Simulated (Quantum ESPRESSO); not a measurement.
**CoIr: Wannier functions under several settings**

```
Ir Co
1.0
     2.67464    0.00000    0.00000
    -1.33732    2.31631    0.00000
     0.00000    0.00000    4.10252
Ir Co
1 1
Cartesian
  1.3373 0.7721 2.0513
  0.0000 0.0000 0.0000
```

The cell comes from a database or a generator and needn't be the stable form of this composition.

All runs used Quantum ESPRESSO 7.5; potentials GBRV 1.5 LDA; k mesh 9 × 9 × 6; given cell; collinear spin, ferromagnetic start; cutoff 762 eV; occupations fermi-dirac, width 0.05 eV.

```tsv
level	start	Wannier mesh	spread a function (Å²)	RMS miss of the bands (meV)
LDA	atomic projections with disentanglement	7 × 7 × 4	0.94	6
LDA	atomic projections with disentanglement, not minimised	7 × 7 × 4	1.46	12
LDA	SCDM with an erfc weight	7 × 7 × 4	?	?
```

Problem. What stands in the row left open?

Solution. Spread a function 1.84 Å²; RMS miss of the bands 46 meV.

Caveats: the Wannier minimisation didn't converge (some runs).

Cost: 3 timed runs behind this (inputs of 2 atoms) took 9.3 to 13 min of wall time each, on one thread of Intel Xeon Platinum 8259CL (Skylake/Cascade Lake). The hosts were shared, so the times are rough.
